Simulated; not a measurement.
# CF3HfNO: single points with varied inputs, part 2 of 2

Gaussian basis; the settings change from run to run. The steps go on from the part before.

## 9. PBE0-DH/def2-mTZVP

Options: high accuracy.

Input file in.yaml:

```yaml
crystal:
  periodic: [false, false, false]
  atoms:
    - {symbol: O, position_ang: [1.850685, -2.027617, 1.806780]}
    - {symbol: C, position_ang: [1.196950, -1.311269, 1.168761]}
    - {symbol: N, position_ang: [0.519195, -0.568578, 0.507290]}
    - {symbol: Hf, position_ang: [-0.620233, 0.679549, -0.605566]}
    - {symbol: F, position_ang: [0.470353, 2.016821, -1.391251]}
    - {symbol: F, position_ang: [-1.925791, 1.508150, 0.491676]}
    - {symbol: F, position_ang: [-1.491170, -0.297046, -1.977690]}
basis:
  gaussian: {orbitals: def2-mTZVP}
hamiltonian: {xc: {name: PBE0-DH}}
accuracy: high
output: {forces: true}
```

Command:

```console
dft run in.yaml --threads 4 --pin off --events-out ev --progress --plain --max-ram 10444MiB
```

Output:

```text
Functional definition: PBE0-DH
  name "PBE0-DH"
  cite "Brémond & Adamo, J. Chem. Phys. 135, 024106 (2011) doi:10.1063/1.3604569"
  cite "Perdew, Burke & Ernzerhof, Phys. Rev. Lett. 77, 3865 (1996) doi:10.1103/PhysRevLett.77.3865"
  parameter a = 1/2
  parameter c = 1/8
  exchange = (1 - a)*pbe_x + a*exact_x
  correlation = (1 - c)*pbe_c + c*(mp2_os + mp2_ss)
2912 factors; integrals over basis functions are off by at most 1.1e-7 eV
mean field evaluation 1: about -14013.8512 eV, gradient 7.7e1 eV
mean field evaluation 2: about -14013.8968 eV, gradient 7.7e1 eV
mean field evaluation 4: about -14023.0288 eV, gradient 9.5e0 eV
mean field evaluation 8: about -14023.1973 eV, gradient 1.2e0 eV
mean field evaluation 16: about -14023.1998 eV, gradient 1.4e-4 eV
mean field -14023.19980200 eV, -515.3430874573 hartree, gradient 7.1e-8 eV, S^2 0.000000; 0 other end points of the search recorded, 0 dependent functions left out
6 core orbitals not correlated: weight in the atoms' cores, before any rotation towards them, 1.000 or more for the frozen orbitals, at most 0.000 for the correlated occupied ones
reference -14023.19980436 eV, -515.3430875441 hartree; 24, 24 occupied and 125, 125 virtual orbitals, 2912 factors
second order -44.92612838 eV of doubles, -0.00000000 eV of singles
the calculation of the forces begins
Total energy: -14028.81557041 eV, -515.5494631399 hartree
Atom 0 at     1.850685    -2.027617     1.806780 Å, force     0.006978    -0.007683     0.006938 eV/Å
Atom 1 at     1.196950    -1.311269     1.168761 Å, force    -0.072065     0.079104    -0.070464 eV/Å
Atom 2 at     0.519195    -0.568578     0.507290 Å, force     0.067917    -0.074402     0.066212 eV/Å
Atom 3 at    -0.620233     0.679549    -0.605566 Å, force    -0.005519     0.005442    -0.005106 eV/Å
Atom 4 at     0.470353     2.016821    -1.391251 Å, force    -0.024491    -0.017267     0.008339 eV/Å
Atom 5 at    -1.925791     1.508150     0.491676 Å, force     0.017408    -0.008463    -0.024602 eV/Å
Atom 6 at    -1.491170    -0.297046    -1.977690 Å, force     0.009771     0.023268     0.018683 eV/Å
Dipole moment:    -0.029899     0.032868    -0.029186 e Å
```

It took 59 s on 4 threads of AMD EPYC, shared host; peak memory 0.82 GiB.

Largest force 0.128 eV/Å, dipole 0.26 D.

## 10. B97M-V/def2-mTZVP

Set apart from the defaults: coordinates scaled by 0.92, a grid of angular degree 23.

Input file in.yaml:

```yaml
crystal:
  periodic: [false, false, false]
  atoms:
    - {symbol: O, position_ang: [1.702630, -1.865407, 1.662238]}
    - {symbol: C, position_ang: [1.101194, -1.206368, 1.075260]}
    - {symbol: N, position_ang: [0.477660, -0.523092, 0.466707]}
    - {symbol: Hf, position_ang: [-0.570614, 0.625185, -0.557121]}
    - {symbol: F, position_ang: [0.432725, 1.855476, -1.279951]}
    - {symbol: F, position_ang: [-1.771728, 1.387498, 0.452342]}
    - {symbol: F, position_ang: [-1.371876, -0.273283, -1.819475]}
basis:
  gaussian: {orbitals: def2-mTZVP, final_grid: {core_spheres: 8, valence_spheres: 7, degree: 23}}
hamiltonian: {xc: {name: B97M-V}}
output: {forces: true}
```

Launched as before.

Output:

```text
Functional definition: B97M-V
  name "B97M-V"
  cite "Mardirossian & Head-Gordon, J. Chem. Phys. 142, 074111 (2015) doi:10.1063/1.4907719"
  cite "Becke, J. Chem. Phys. 107, 8554 (1997) doi:10.1063/1.475007"
  cite "Vydrov & Van Voorhis, J. Chem. Phys. 133, 244103 (2010) doi:10.1063/1.3521275"
  # Of w^i u^j: cxij and so on, Table III.
  parameter cx00 = 1.000
  parameter cx01 = 1.308
  parameter cx02 = 1.901
  parameter cx10 = 0.416
  parameter cx11 = 3.070
  parameter css00 = 1.000
  parameter css02 = -1.855
  parameter css10 = -5.668
  parameter css32 = -20.497
  parameter css42 = -20.364
  parameter cos00 = 1.000
  parameter cos01 = 1.573
  parameter cos03 = -6.298
  parameter cos10 = 2.535
  parameter cos32 = -6.427
  parameter b = 6.0
  parameter c = 0.01
  gx(w, u) = cx00 + cx01*u + cx02*u^2 + (cx10 + cx11*u)*w
  gss(w, u) = css00 + css02*u^2 + css10*w + (css32*w^3 + css42*w^4)*u^2
  gos(w, u) = cos00 + cos01*u + cos03*u^3 + cos10*w + cos32*w^3*u^2
  exchange = spin_sum(e_x_unif_s*gx(b97_w, b97_u_x))
  correlation = spin_sum(e_c_pw_mod_same_spin*gss(b97_w, b97_u_same))
      + integral(e_c_pw_mod_opposite_spin*gos(b97_w_opposite, b97_u_opposite)) + vv10(b, c)
1231 factors; their error is unknown
mean field evaluation 1: about -14024.4269 eV, gradient 9.3e1 eV
mean field evaluation 2: about -13998.8035 eV, gradient 1.5e2 eV
mean field evaluation 4: about -14037.8723 eV, gradient 9.9e0 eV
mean field evaluation 8: about -14038.0450 eV, gradient 1.9e-1 eV
mean field evaluation 16: about -14038.0427 eV, gradient 1.2e-4 eV
mean field -14038.04274850 eV, -515.8885556804 hartree, gradient 2.3e-5 eV, S^2 0.000000; 0 other end points of the search recorded, 0 dependent functions left out
the calculation of the forces begins
reference -14038.04281023 eV, -515.8885579489 hartree; 30, 30 occupied and 125, 125 virtual orbitals, 1231 factors
Total energy: -14038.04281023 eV, -515.8885579489 hartree
Atom 0 at     1.702630    -1.865407     1.662238 Å, force     8.319357    -9.118326     8.120940 eV/Å
Atom 1 at     1.101194    -1.206368     1.075260 Å, force    -0.528589     0.578233    -0.514930 eV/Å
Atom 2 at     0.477660    -0.523092     0.466707 Å, force    -4.236064     4.642671    -4.131700 eV/Å
Atom 3 at    -0.570614     0.625185    -0.557121 Å, force     0.650719    -0.711760     0.635455 eV/Å
Atom 4 at     0.432725     1.855476    -1.279951 Å, force     4.251225     5.201985    -3.054733 eV/Å
Atom 5 at    -1.771728     1.387498     0.452342 Å, force    -5.074180     3.216913     4.278442 eV/Å
Atom 6 at    -1.371876    -0.273283    -1.819475 Å, force    -3.382468    -3.809715    -5.333475 eV/Å
Dipole moment:    -0.031769     0.034880    -0.031017 e Å
```

Run time: 7 s. Hardware: 4 threads of AMD EPYC, shared host.

Largest force 14.775 eV/Å, dipole 0.27 D.

## 11. The runs in one table

| level | charge | multiplicity | geometry | functions | energy (eV) | time |
| --- | --- | --- | --- | --- | --- | --- |
| revPBE/def2-SVP | 0 | 1 | relaxed, point charge | 116 | -14027.729 | 2.4 s |
| SPW92/def2-mTZVP | 0 | 1 | shaken | 155 | -13951.940 | 2.7 s |
| wB97M-V/x2c-TZVPPall | -1 | 2 | shaken | 283 | -423078.073 | 3.4 min |
| r2SCAN50/ANO-RCC-VTZP | 0 | 1 | scaled | 284 | -423079.427 | 53 s |
| wB97X/def2-TZVPP | 0 | 1 | scaled | 242 | -14039.699 | 19 s |
| RPBE/def2-mTZVP | 0 | 1 | shaken | 155 | -14045.856 | 6.5 s |
| wB97M-V/def2-mTZVPP | 0 | 1 | shaken | 175 | -14039.709 | 21 s |
| PBE0-DH/def2-mTZVP | 0 | 1 | relaxed | 155 | -14028.816 | 59 s |
| B97M-V/def2-mTZVP | 0 | 1 | scaled | 155 | -14038.043 | 7 s |

## 12. What came out

The summary covers parts 1 to 2.

```
quantity                          value
    runs                              9
quickest         revPBE/def2-SVP, 2.4 s
 slowest  wB97M-V/x2c-TZVPPall, 3.4 min
```

In words: The runs differ in state or geometry as well as level, so their energies can't be set against each other. wB97M-V/x2c-TZVPPall took 86 times as long as revPBE/def2-SVP. The jobs differ in tasks and options as well as level. At the PBE0-D4/def2-TZVP geometry and in the same state, runs without warnings or point charges leave forces up to 0.13 eV/Å (PBE0-DH/def2-mTZVP), against 30.9 eV/Å where the atoms were moved.
